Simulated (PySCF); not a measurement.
# Fm⁸⁸⁺, Fm⁸⁹⁺: ionisation energies in even-tempered 16s10p4d4f, part 2 of 2

Wanted: the ionisation energy of fermium, up a ladder of methods.

PySCF 2.14.0; even-tempered 16s10p4d4f, the non-relativistic Hamiltonian (point nucleus). The scripts are equivalent inputs of a driver's runs. The steps go on from the part before.

### 3 Fm⁸⁹⁺, method by method

**UHF**

input.py

```python
from pyscf import gto, scf, dft, mp, cc
mol = gto.M(atom="Fm 0 0 0", charge=89, spin=1, symmetry="D2h",
            basis=gto.etbs([(0, 16, 36, 2.5), (1, 10, 46, 2.5), (2, 4, 170, 2.7), (3, 4, 250, 2.7)]))
mf = scf.UHF(mol)
mf.irrep_nelec = {'Ag': (3, 2), 'B1u': (1, 1), 'B2u': (1, 1), 'B3u': (1, 1)}
mf.kernel()
```

What it wrote:

```text
damping factor = 0
level_shift factor = 0
DIIS = <class 'pyscf.scf.diis.CDIIS'>
diis_start_cycle = 1
diis_space = 10
diis_damp = 0
SCF conv_tol = 1e-09
SCF conv_tol_grad = None
number electrons alpha = 6  beta = 5
cycle= 1 E= -19609.550707016  delta_E= -2.55e-11  |g|= 3.51e-07  |ddm|= 6.21e-07
converged SCF energy = -19609.550707016  <S^2> = 0.75000037  2S+1 = 2.0000004
```

It used 1.1 s of CPU time after the integrals (shared host).

Orbital energies by shell (radii are means over both spins):

```csv
shell,electrons,mean orbital energy (eV),spread (eV),rms radius (bohr)
1s α,1,-129387.4,0,0.0175
1s β,1,-129373.3,0,0.0175
2s α,1,-30013.8,0,0.0671
2s β,1,-29995.0,0,0.0671
2p α,3,-29469.1,0,0.0574
2p β,3,-29461.2,0,0.0574
3s α,1,-12823.9,0,0.155
```

⟨S²⟩ = 0.750, ⟨L²⟩ = 0.00.

A non-relativistic calculation at this Z misses sizeable relativistic shifts. The p, d and f levels are scalar averages; spin-orbit coupling splits them strongly at this Z.

**LDA**

input.py differs from the last one in:

```diff
@@ -3,3 +3,3 @@
             basis=gto.etbs([(0, 16, 36, 2.5), (1, 10, 46, 2.5), (2, 4, 170, 2.7), (3, 4, 250, 2.7)]))
-mf = scf.UHF(mol)
+mf = dft.UKS(mol, xc="LDA,VWN")
 mf.irrep_nelec = {'Ag': (3, 2), 'B1u': (1, 1), 'B2u': (1, 1), 'B3u': (1, 1)}
```

What it wrote:

```text
damping factor = 0
level_shift factor = 0
DIIS = <class 'pyscf.scf.diis.CDIIS'>
diis_start_cycle = 1
diis_space = 10
diis_damp = 0
SCF conv_tol = 1e-09
SCF conv_tol_grad = None
number electrons alpha = 6  beta = 5
XC functionals = LDA,VWN
    P. A. M. Dirac.,  Math. Proc. Cambridge Philos. Soc. 26, 376 (1930)
    F. Bloch.,  Z. Phys. 57, 545 (1929)
    S. H. Vosko, L. Wilk, and M. Nusair.,  Can. J. Phys. 58, 1200 (1980)
cycle= 1 E= -19597.5604838269  delta_E= -0.0104  |g|= 0.0461  |ddm|= 0.00894
cycle= 2 E= -19597.5604853135  delta_E= -1.49e-06  |g|= 0.00161  |ddm|= 0.000238
cycle= 3 E= -19597.5604853157  delta_E= -2.2e-09  |g|= 9.04e-06  |ddm|= 6.34e-06
cycle= 4 E= -19597.5604853157  delta_E= 1.46e-11  |g|= 2.19e-08  |ddm|= 3.61e-08
converged SCF energy = -19597.5604853157  <S^2> = 0.75000032  2S+1 = 2.0000003
```

It used 0.33 s of CPU time after the integrals (shared host).

**PBE**

input.py

```python
from pyscf import gto, scf, dft, mp, cc
mol = gto.M(atom="Fm 0 0 0", charge=89, spin=1, symmetry="D2h",
            basis=gto.etbs([(0, 16, 36, 2.5), (1, 10, 46, 2.5), (2, 4, 170, 2.7), (3, 4, 250, 2.7)]))
mf = dft.UKS(mol, xc="PBE")
mf.irrep_nelec = {'Ag': (3, 2), 'B1u': (1, 1), 'B2u': (1, 1), 'B3u': (1, 1)}
mf.kernel()
```

What it wrote:

```text
damping factor = 0
level_shift factor = 0
DIIS = <class 'pyscf.scf.diis.CDIIS'>
diis_start_cycle = 1
diis_space = 10
diis_damp = 0
SCF conv_tol = 1e-09
SCF conv_tol_grad = None
number electrons alpha = 6  beta = 5
XC functionals = PBE
    J. P. Perdew, K. Burke, and M. Ernzerhof.,  Phys. Rev. Lett. 77, 3865 (1996)
    J. P. Perdew, K. Burke, and M. Ernzerhof.,  Phys. Rev. Lett. 78, 1396 (1997)
    J. P. Perdew, K. Burke, and M. Ernzerhof.,  Phys. Rev. Lett. 77, 3865 (1996)
    J. P. Perdew, K. Burke, and M. Ernzerhof.,  Phys. Rev. Lett. 78, 1396 (1997)
cycle= 1 E= -19608.5759816064  delta_E= -0.00593  |g|= 0.0106  |ddm|= 0.00896
cycle= 2 E= -19608.575981716  delta_E= -1.1e-07  |g|= 0.000396  |ddm|= 9.28e-05
cycle= 3 E= -19608.5759817161  delta_E= -1.09e-10  |g|= 3.61e-06  |ddm|= 1.77e-06
converged SCF energy = -19608.5759817161  <S^2> = 0.75000015  2S+1 = 2.0000002
```

CPU time 0.35 s on a shared host, the integrals not counted.

**PBE0**

input.py differs from the last one in:

```diff
@@ -3,3 +3,3 @@
             basis=gto.etbs([(0, 16, 36, 2.5), (1, 10, 46, 2.5), (2, 4, 170, 2.7), (3, 4, 250, 2.7)]))
-mf = dft.UKS(mol, xc="PBE")
+mf = dft.UKS(mol, xc="PBE0")
 mf.irrep_nelec = {'Ag': (3, 2), 'B1u': (1, 1), 'B2u': (1, 1), 'B3u': (1, 1)}
```

What it wrote:

```text
damping factor = 0
level_shift factor = 0
DIIS = <class 'pyscf.scf.diis.CDIIS'>
diis_start_cycle = 1
diis_space = 10
diis_damp = 0
SCF conv_tol = 1e-09
SCF conv_tol_grad = None
number electrons alpha = 6  beta = 5
XC functionals = PBE0
    C. Adamo and V. Barone.,  J. Chem. Phys. 110, 6158 (1999)
    M. Ernzerhof and G. E. Scuseria.,  J. Chem. Phys. 110, 5029 (1999)
cycle= 1 E= -19608.9357728866  delta_E= -0.0033  |g|= 0.00885  |ddm|= 0.00674
cycle= 2 E= -19608.9357729515  delta_E= -6.48e-08  |g|= 0.000216  |ddm|= 9.31e-05
cycle= 3 E= -19608.9357729515  delta_E= -4e-11  |g|= 4.39e-06  |ddm|= 6e-07
converged SCF energy = -19608.9357729515  <S^2> = 0.75000011  2S+1 = 2.0000001
```

It used 0.7 s of CPU time after the integrals (shared host).

**r2SCAN**

input.py differs from the last one in:

```diff
@@ -3,3 +3,3 @@
             basis=gto.etbs([(0, 16, 36, 2.5), (1, 10, 46, 2.5), (2, 4, 170, 2.7), (3, 4, 250, 2.7)]))
-mf = dft.UKS(mol, xc="PBE0")
+mf = dft.UKS(mol, xc="R2SCAN")
 mf.irrep_nelec = {'Ag': (3, 2), 'B1u': (1, 1), 'B2u': (1, 1), 'B3u': (1, 1)}
```

What it wrote:

```text
damping factor = 0
level_shift factor = 0
DIIS = <class 'pyscf.scf.diis.CDIIS'>
diis_start_cycle = 1
diis_space = 10
diis_damp = 0
SCF conv_tol = 1e-09
SCF conv_tol_grad = None
number electrons alpha = 6  beta = 5
XC functionals = R2SCAN
    J. W. Furness, A. D. Kaplan, J. Ning, J. P. Perdew, and J. Sun.,  J. Phys. Chem. Lett. 11, 8208-8215 (2020)
    J. W. Furness, A. D. Kaplan, J. Ning, J. P. Perdew, and J. Sun.,  J. Phys. Chem. Lett. 11, 9248-9248 (2020)
    J. W. Furness, A. D. Kaplan, J. Ning, J. P. Perdew, and J. Sun.,  J. Phys. Chem. Lett. 11, 8208-8215 (2020)
    J. W. Furness, A. D. Kaplan, J. Ning, J. P. Perdew, and J. Sun.,  J. Phys. Chem. Lett. 11, 9248-9248 (2020)
cycle= 1 E= -19609.8005664017  delta_E= -0.00293  |g|= 0.00807  |ddm|= 0.00656
cycle= 2 E= -19609.8005664123  delta_E= -1.06e-08  |g|= 4.33e-05  |ddm|= 1.38e-05
cycle= 3 E= -19609.8005664123  delta_E= -2.91e-11  |g|= 1.38e-06  |ddm|= 2.15e-07
converged SCF energy = -19609.8005664123  <S^2> = 0.75000051  2S+1 = 2.0000005
```

CPU time 0.88 s on a shared host, the integrals not counted.

**r2SCAN0**

input.py

```python
from pyscf import gto, scf, dft, mp, cc
mol = gto.M(atom="Fm 0 0 0", charge=89, spin=1, symmetry="D2h",
            basis=gto.etbs([(0, 16, 36, 2.5), (1, 10, 46, 2.5), (2, 4, 170, 2.7), (3, 4, 250, 2.7)]))
mf = dft.UKS(mol, xc="HYB_MGGA_XC_R2SCAN0")
mf.irrep_nelec = {'Ag': (3, 2), 'B1u': (1, 1), 'B2u': (1, 1), 'B3u': (1, 1)}
mf.kernel()
```

What it wrote:

```text
damping factor = 0
level_shift factor = 0
DIIS = <class 'pyscf.scf.diis.CDIIS'>
diis_start_cycle = 1
diis_space = 10
diis_damp = 0
SCF conv_tol = 1e-09
SCF conv_tol_grad = None
number electrons alpha = 6  beta = 5
XC functionals = HYB_MGGA_XC_R2SCAN0
    M. Bursch, H. Neugebauer, S. Ehlert, and S. Grimme.,  J. Chem. Phys. 156, 134105 (2022)
cycle= 1 E= -19609.8587427227  delta_E= -0.00164  |g|= 0.00689  |ddm|= 0.00474
cycle= 2 E= -19609.8587427373  delta_E= -1.46e-08  |g|= 3.58e-05  |ddm|= 1.62e-05
cycle= 3 E= -19609.8587427373  delta_E= 1.82e-11  |g|= 5.41e-07  |ddm|= 1.55e-07
converged SCF energy = -19609.8587427373  <S^2> = 0.75000043  2S+1 = 2.0000004
```

It used 1.2 s of CPU time after the integrals (shared host).

**BLYP**

input.py

```python
from pyscf import gto, scf, dft, mp, cc
mol = gto.M(atom="Fm 0 0 0", charge=89, spin=1, symmetry="D2h",
            basis=gto.etbs([(0, 16, 36, 2.5), (1, 10, 46, 2.5), (2, 4, 170, 2.7), (3, 4, 250, 2.7)]))
mf = dft.UKS(mol, xc="BLYP")
mf.irrep_nelec = {'Ag': (3, 2), 'B1u': (1, 1), 'B2u': (1, 1), 'B3u': (1, 1)}
mf.kernel()
```

What it wrote:

```text
damping factor = 0
level_shift factor = 0
DIIS = <class 'pyscf.scf.diis.CDIIS'>
diis_start_cycle = 1
diis_space = 10
diis_damp = 0
SCF conv_tol = 1e-09
SCF conv_tol_grad = None
number electrons alpha = 6  beta = 5
XC functionals = BLYP
    A. D. Becke.,  Phys. Rev. A 38, 3098 (1988)
    C. Lee, W. Yang, and R. G. Parr.,  Phys. Rev. B 37, 785 (1988)
    B. Miehlich, A. Savin, H. Stoll, and H. Preuss.,  Chem. Phys. Lett. 157, 200 (1989)
cycle= 1 E= -19609.7440086589  delta_E= -0.00601  |g|= 0.00693  |ddm|= 0.00885
cycle= 2 E= -19609.7440086939  delta_E= -3.5e-08  |g|= 0.000166  |ddm|= 9.3e-05
cycle= 3 E= -19609.7440086939  delta_E= -1.09e-11  |g|= 5.1e-06  |ddm|= 7.21e-07
converged SCF energy = -19609.7440086939  <S^2> = 0.75000023  2S+1 = 2.0000002
```

It used 0.34 s of CPU time after the integrals (shared host).

**MP2 (outer shells)**

input.py

```python
from pyscf import gto, scf, dft, mp, cc
mol = gto.M(atom="Fm 0 0 0", charge=89, spin=1, symmetry="D2h",
            basis=gto.etbs([(0, 16, 36, 2.5), (1, 10, 46, 2.5), (2, 4, 170, 2.7), (3, 4, 250, 2.7)]))
mf = scf.UHF(mol)
mf.irrep_nelec = {'Ag': (3, 2), 'B1u': (1, 1), 'B2u': (1, 1), 'B3u': (1, 1)}
mf.kernel()
mp.UMP2(mf, frozen=1).kernel()
```

The driver printed no log here.

CPU time 0.52 s on a shared host, the integrals not counted.

With 9 electrons correlated, the MP2 correlation energy is -0.32138 hartree (-0.08774 same spin, -0.23363 opposite spin); the SCS form gives -0.30960. Largest pairs of shells: 2p-2p -0.2133, 2s-2p -0.0630, 2p-3s -0.0286, 2s-2s -0.0112, 2s-3s -0.0053.

Radial density 4πr²ρ of Fm⁸⁹⁺ at UHF:

```csv
r (bohr),density,spin density
0.000221,0.420,0.006
0.000372,1.15,0.017
0.000626,3.10,0.045
0.00105,8.06,0.116
0.00177,19.8,0.282
0.00298,43.9,0.615
0.00501,82.9,1.093
0.00843,120,1.278
0.0142,120,0.451
0.0239,108,0.374
0.0401,146,3.406
0.0675,95.5,0.301
0.113,17.9,7.313
0.191,4.63,4.561
0.321,0.0869,0.087
```

### 4 Orbital energies side by side

Highest occupied Hartree-Fock shell of each state: Fm⁸⁸⁺ 3s at -12655.7 eV; Fm⁸⁹⁺ 3s α at -12823.9 eV.

### 5 The energy differences

Ionisation energy: Fm⁸⁸⁺ [Ne] 3s2 (1S) → Fm⁸⁹⁺ [Ne] 3s1 (2S).

```csv
method,value (eV),less the reference (eV),"CPU time, both states (s)"
UHF,12655.5,-2144.5,3.7
LDA,12661.3,-2138.7,0.67
PBE,12667.0,-2133.0,0.7
PBE0,12664.4,-2135.6,1.4
r2SCAN,12653.6,-2146.4,1.8
r2SCAN0,12654.5,-2145.5,2.5
BLYP,12665.4,-2134.6,0.68
MP2 (outer shells),12662.6,-2137.4,4.7
SCS-MP2 (outer shells),12663.7,-2136.3,4.7
```

Reference: 14800 ± 300 eV (theoretical estimate listed by NIST; NIST Atomic Spectra Database, ionization energies). The calculation is non-relativistic, so it cannot be held against the reference.

Ionisation energy: Fm⁸⁹⁺ [Ne] 3s1 (2S) → Fm⁹⁰⁺ [Ne] (1S).

```csv
method,value (eV),less the reference (eV)
UHF,12823.8,-2176.2
LDA,12827.9,-2172.1
PBE,12834.6,-2165.4
PBE0,12832.0,-2168.0
r2SCAN,12821.2,-2178.8
r2SCAN0,12822.1,-2177.9
BLYP,12834.1,-2165.9
MP2 (outer shells),12824.5,-2175.5
SCS-MP2 (outer shells),12824.4,-2175.6
```

Reference: 15000 ± 300 eV (theoretical estimate listed by NIST; NIST Atomic Spectra Database, ionization energies). The calculation is non-relativistic, so it cannot be held against the reference.

The differences also use runs on Fm⁹⁰⁺ [Ne] (1S), which are not shown here. Times are CPU seconds on a shared host without the integrals; correlated rows include their Hartree-Fock run, whose time holds the symmetry-adapted start and any spin-orbit constants, while functionals begin from orbitals already made.

### 6 What came out

The summary covers parts 1 to 2.

| quantity | value |
| --- | --- |
| ionisation energy, Fm⁸⁸⁺ | UHF 12655.5, MP2 (outer shells) 12662.6 eV; reference 14800 ± 300 |
| ionisation energy, Fm⁸⁹⁺ | UHF 12823.8, MP2 (outer shells) 12824.5 eV; reference 15000 ± 300 |

In words: For the first difference the methods span 13.347 eV, from r2SCAN (12653.6) to PBE (12667.0). The reference is uncertain or not like for like (spin-orbit coupling or other relativistic terms), so no ranking of close methods is drawn. All values hold for this basis alone; no basis-set limit was taken.
